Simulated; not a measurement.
# Al2O3: a line through a two-coordinate scan, part 2 of 2

How does the energy of Al₂O₃ (P-6m2, No. 187; 5 atoms in the cell) vary with amplitude of mode 1 (21i cm⁻¹), at normal strain along x = 4.67 %?

DFT PBE+D3(BJ), scalar-relativistic, plane waves, PAW.

## 7. The run at (−0.094 Å, 4.67 %)

The input, input.yaml:

```yaml
crystal:
  lattice:
    - [3.0011463633, 0.0, 0.0]
    - [-1.5005731816, 2.4831078543, 0.0]
    - [0.0, 0.0, 7.295768275]
  atoms:
    - { symbol: Al, position: [-0.0326445658, 0.0, 0.1907631348] }
    - { symbol: Al, position: [0.0326445658, 0.0, 0.8092368652] }
    - { symbol: O, position: [0.3034416374, 0.6666666667, 0.2841164479] }
    - { symbol: O, position: [0.6666666667, 0.3333333333, 0.0] }
    - { symbol: O, position: [0.3632250293, 0.6666666667, 0.7158835521] }
basis:
  ecutwfc: 520.0
kpoints:
  mp_grid: { grid: [9, 9, 4] }
hamiltonian:
  xc: pbe
  dispersion: d3bj
scf:
  occupations: { method: gaussian, width: 0.05 }
output:
  forces: true
  stress: true
  eigenvalues: true
```

Run with:

```console
$ dft run input.yaml --threads 1 --pin off --max-ram 2048MiB --backend cpu --events-out ev --progress --plain --runs-dir out
```

The log of the run (excerpt; [...] marks lines left out):

```text
Warning: RAYON_NUM_THREADS=1 ignored (pool sized by the plan → 1); use --threads N
[...]
Pseudopotentials: kind: paw
Pseudopotential: Al, paw, valence charge 3, recommended cutoff 420 eV (normal), Al.paw
Pseudopotential: O, paw, valence charge 6, recommended cutoff 420 eV (normal), O.paw
Functional definition: PBE
[...]
Crystal: 5 atoms, lattice volume = 54.369 Å³
Basis set: ecut = 520 eV, 1495 PW (Γ), exchange–correlation on 48×48×120 points (8 copies of the dense FFT grid, shifted against one another)
Bands: 17, of which v1, the nominal top of the filled ones, is band 12 counted from 1 (11 counted from 0)
Symmetry: 2 space group operations
Space group: C2 (ITA 5), of the structure as read, at distance tolerance 3.8e-5 Å
k-points: 95 of 324 (time reversal used)
[...]
SCF iter   1: F=—  HF=-2784.612796 eV  |F-HF|=—  |Δ(HF+E_count)|=         —  Δρ=3.35e-3  dr2=1.13e-2  ethr=1.77e-3  ⟨swp⟩=6.3  Hψ=9871  notcnv=0
[...]
SCF converged after 7 iterations
Free energy (F): -2784.611398 eV
[...]
E sigma→0 (E₀):  -2784.611398 eV
Fermi energy:    6.727058 eV
[...]
--- Forces (eV/Å), atoms counted from 1 ---
  atom   1  Al    -0.08545501    -0.54838982     0.41675600
  atom   2  Al     0.08545501    -0.54838982    -0.41675600
  atom   3  O      0.03459909     0.32330458    -0.43531258
  atom   4  O      0.00000000     0.45017142     0.00000000
  atom   5  O     -0.03459909     0.32330458     0.43531258
[...]
--- Stress (GPa, compression-positive) ---
      -17.934579       0.000000      -0.027856
        0.000000      -5.644077       0.000000
       -0.027858       0.000000      -1.746926
  P = ⅓ Tr σ = -8.4419 GPa (-84.419 kbar)
--- Band table (eV; the first three rows and the last of 95) ---
  k-point 0: bands = ["-14.0188", "-12.9081", "-11.9033", "-0.2262", "2.1542", "2.8905", "3.0796", "3.2130", "3.3789", "3.7721", "3.9275", "4.6673", "8.6952", "11.7571", "12.4042", "16.2599"]
[...]
```

Wall time 11 s (1 thread of Arm Neoverse V2, shared host); peak memory 0.39 GiB.

On the map this point reads 0.140 eV.

## 8. Point (−0.047 Å, 4.67 %)

The input, input.yaml:

```yaml
crystal:
  lattice:
    - [3.0011463633, 0.0, 0.0]
    - [-1.5005731816, 2.4831078543, 0.0]
    - [0.0, 0.0, 7.295768275]
  atoms:
    - { symbol: Al, position: [-0.0163222829, 0.0, 0.1907631348] }
    - { symbol: Al, position: [0.0163222829, 0.0, 0.8092368652] }
    - { symbol: O, position: [0.3183874853, 0.6666666667, 0.2841164479] }
    - { symbol: O, position: [0.6666666667, 0.3333333333, 0.0] }
    - { symbol: O, position: [0.3482791813, 0.6666666667, 0.7158835521] }
basis:
  ecutwfc: 520.0
kpoints:
  mp_grid: { grid: [9, 9, 4] }
hamiltonian:
  xc: pbe
  dispersion: d3bj
scf:
  occupations: { method: gaussian, width: 0.05 }
output:
  forces: true
  stress: true
  eigenvalues: true
```

Run with:

```console
$ dft run input.yaml --threads 1 --pin off --max-ram 2048MiB --backend cpu --events-out ev --progress --plain --runs-dir out
```

The log of the run (excerpt; [...] marks lines left out):

```text
Warning: RAYON_NUM_THREADS=1 ignored (pool sized by the plan → 1); use --threads N
[...]
[... 4 set-up lines as earlier in the session ...]
[...]
Crystal: 5 atoms, lattice volume = 54.369 Å³
Basis set: ecut = 520 eV, 1495 PW (Γ), exchange–correlation on 48×48×120 points (8 copies of the dense FFT grid, shifted against one another)
Bands: 17, of which v1, the nominal top of the filled ones, is band 12 counted from 1 (11 counted from 0)
[... 2 set-up lines as earlier in the session ...]
k-points: 95 of 324 (time reversal used)
[...]
SCF iter   1: F=—  HF=-2784.608873 eV  |F-HF|=—  |Δ(HF+E_count)|=         —  Δρ=3.40e-3  dr2=1.19e-2  ethr=1.77e-3  ⟨swp⟩=6.3  Hψ=9876  notcnv=0
[...]
SCF converged after 7 iterations
Free energy (F): -2784.607305 eV
[...]
E sigma→0 (E₀):  -2784.607305 eV
Fermi energy:    6.727280 eV
[...]
--- Forces (eV/Å), atoms counted from 1 ---
  atom   1  Al    -0.04474114    -0.54863667     0.41746213
  atom   2  Al     0.04474114    -0.54863667    -0.41746213
  atom   3  O      0.01739133     0.31516229    -0.44442059
  atom   4  O      0.00000000     0.46695056     0.00000000
  atom   5  O     -0.01739133     0.31516229     0.44442059
[...]
--- Stress (GPa, compression-positive) ---
      -18.184023       0.000000      -0.027399
        0.000000      -5.724042       0.000000
       -0.027400       0.000000      -1.803745
  P = ⅓ Tr σ = -8.5706 GPa (-85.706 kbar)
--- Band table (eV; the first three rows and the last of 95) ---
  k-point 0: bands = ["-14.0152", "-12.9065", "-11.9016", "-0.2187", "2.1538", "2.8895", "3.0953", "3.2024", "3.3827", "3.7721", "3.9301", "4.6684", "8.6946", "11.7485", "12.4162", "16.2610"]
[...]
```

Wall time 9.3 s (1 thread of Arm Neoverse V2, shared host); peak memory 0.39 GiB.

That is 0.144 eV from the zero.

## 9. The run at (0.000 Å, 4.67 %)

The input, input.yaml:

```yaml
crystal:
  lattice:
    - [3.0011463633, 0.0, 0.0]
    - [-1.5005731816, 2.4831078543, 0.0]
    - [0.0, 0.0, 7.295768275]
  atoms:
    - { symbol: Al, position: [0.0, 0.0, 0.1907631348] }
    - { symbol: Al, position: [0.0, 0.0, 0.8092368652] }
    - { symbol: O, position: [0.3333333333, 0.6666666667, 0.2841164479] }
    - { symbol: O, position: [0.6666666667, 0.3333333333, 0.0] }
    - { symbol: O, position: [0.3333333333, 0.6666666667, 0.7158835521] }
basis:
  ecutwfc: 520.0
kpoints:
  mp_grid: { grid: [9, 9, 4] }
hamiltonian:
  xc: pbe
  dispersion: d3bj
scf:
  occupations: { method: gaussian, width: 0.05 }
output:
  forces: true
  stress: true
  eigenvalues: true
  write_density: true
  write_potential: true
  elf: true
  volumetric_format: npy
```

Run with:

```console
$ dft run input.yaml --threads 1 --pin off --max-ram 2048MiB --backend cpu --events-out ev --progress --plain --runs-dir out
```

The log of the run (excerpt; [...] marks lines left out):

```text
[...]
SCF converged after 7 iterations
Free energy (F): -2784.605878 eV
[...]
E sigma→0 (E₀):  -2784.605878 eV
Fermi energy:    6.727352 eV
[...]
--- Forces (eV/Å), atoms counted from 1 ---
  atom   1  Al    -0.00000000    -0.54874563     0.41781743
  atom   2  Al    -0.00000000    -0.54874563    -0.41781743
  atom   3  O      0.00000000     0.31243821    -0.44746158
  atom   4  O      0.00000000     0.47261699     0.00000000
  atom   5  O      0.00000000     0.31243821     0.44746158
[...]
--- Stress (GPa, compression-positive) ---
      -18.267928       0.000000       0.000000
        0.000000      -5.750509      -0.000000
        0.000000      -0.000000      -1.821593
  P = ⅓ Tr σ = -8.6133 GPa (-86.133 kbar)
--- Band table (eV; the first three rows and the last of 75) ---
  k-point 0: bands = ["-14.0140", "-12.9060", "-11.9011", "-0.2161", "2.1536", "2.8891", "3.1013", "3.1982", "3.3839", "3.7720", "3.9310", "4.6688", "8.6943", "11.7457", "12.4202", "16.2614", "17.9959"]
[...]
```

It took 11 s on 1 thread of Arm Neoverse V2, shared host; peak memory 0.37 GiB.

On the map this point reads 0.146 eV.

## 10. The line in numbers

What follows sums up all 2 parts.

```
amplitude of mode 1 (21i cm⁻¹), largest displacement in the unstrained cell (Å)  step  energy (eV)  slope (eV per Å)  pressure (GPa)  band gap on the k-mesh (eV)  largest force on an atom (eV/Å)
                                                                         −0.234     3        0.119              0.15           −7.52                        3.948                            0.711
                                                                         −0.187     4        0.127              0.16           −7.92                        3.943                            0.704
                                                                         −0.140     5        0.134              0.15           −8.23                        3.940                            0.699
                                                                         −0.094     7        0.140              0.11           −8.44                        3.937                            0.694
                                                                         −0.047     8        0.144              0.06           −8.57                        3.935                            0.691
                                                                          0.000     9        0.146              0.00           −8.61                        3.934                            0.690
                                                                          0.047     –        0.144             −0.06           −8.57                        3.935                            0.691
                                                                          0.094     –        0.140             −0.11           −8.44                        3.937                            0.694
                                                                          0.140     –        0.134             −0.15           −8.23                        3.940                            0.699
                                                                          0.187     –        0.127             −0.16           −7.92                        3.943                            0.704
                                                                          0.234     –        0.119             −0.15           −7.52                        3.948                            0.711
```

Energies count from the relaxed high-symmetry cell. Rows without a step come from runs not printed here or follow by symmetry. Slopes come from the forces (and the stress, where the cell changes), not from differences of energies.

| run | outcome |
| --- | --- |
| step 6, run with dr2_threshold 1.0e-08, accuracy high, ecutwfc left out (against step 5) | +3.3 meV/atom |

What this shows: Along this line the energy keeps falling to −0.234 Å, the edge of the range. The highest point computed, at 0.000 Å, lies 0.026 eV above the lowest. This is one cut through a surface in two coordinates; the map's lowest point lies off it. With the other coordinates free, the energies away from the reference would be the same or lower. The reference is no minimum along the unstable mode, and wells on the map were not tested along the other modes.

The gaps are Kohn-Sham values of a semilocal functional, not quasiparticle or optical gaps. Such gaps usually fall short of the measured ones.
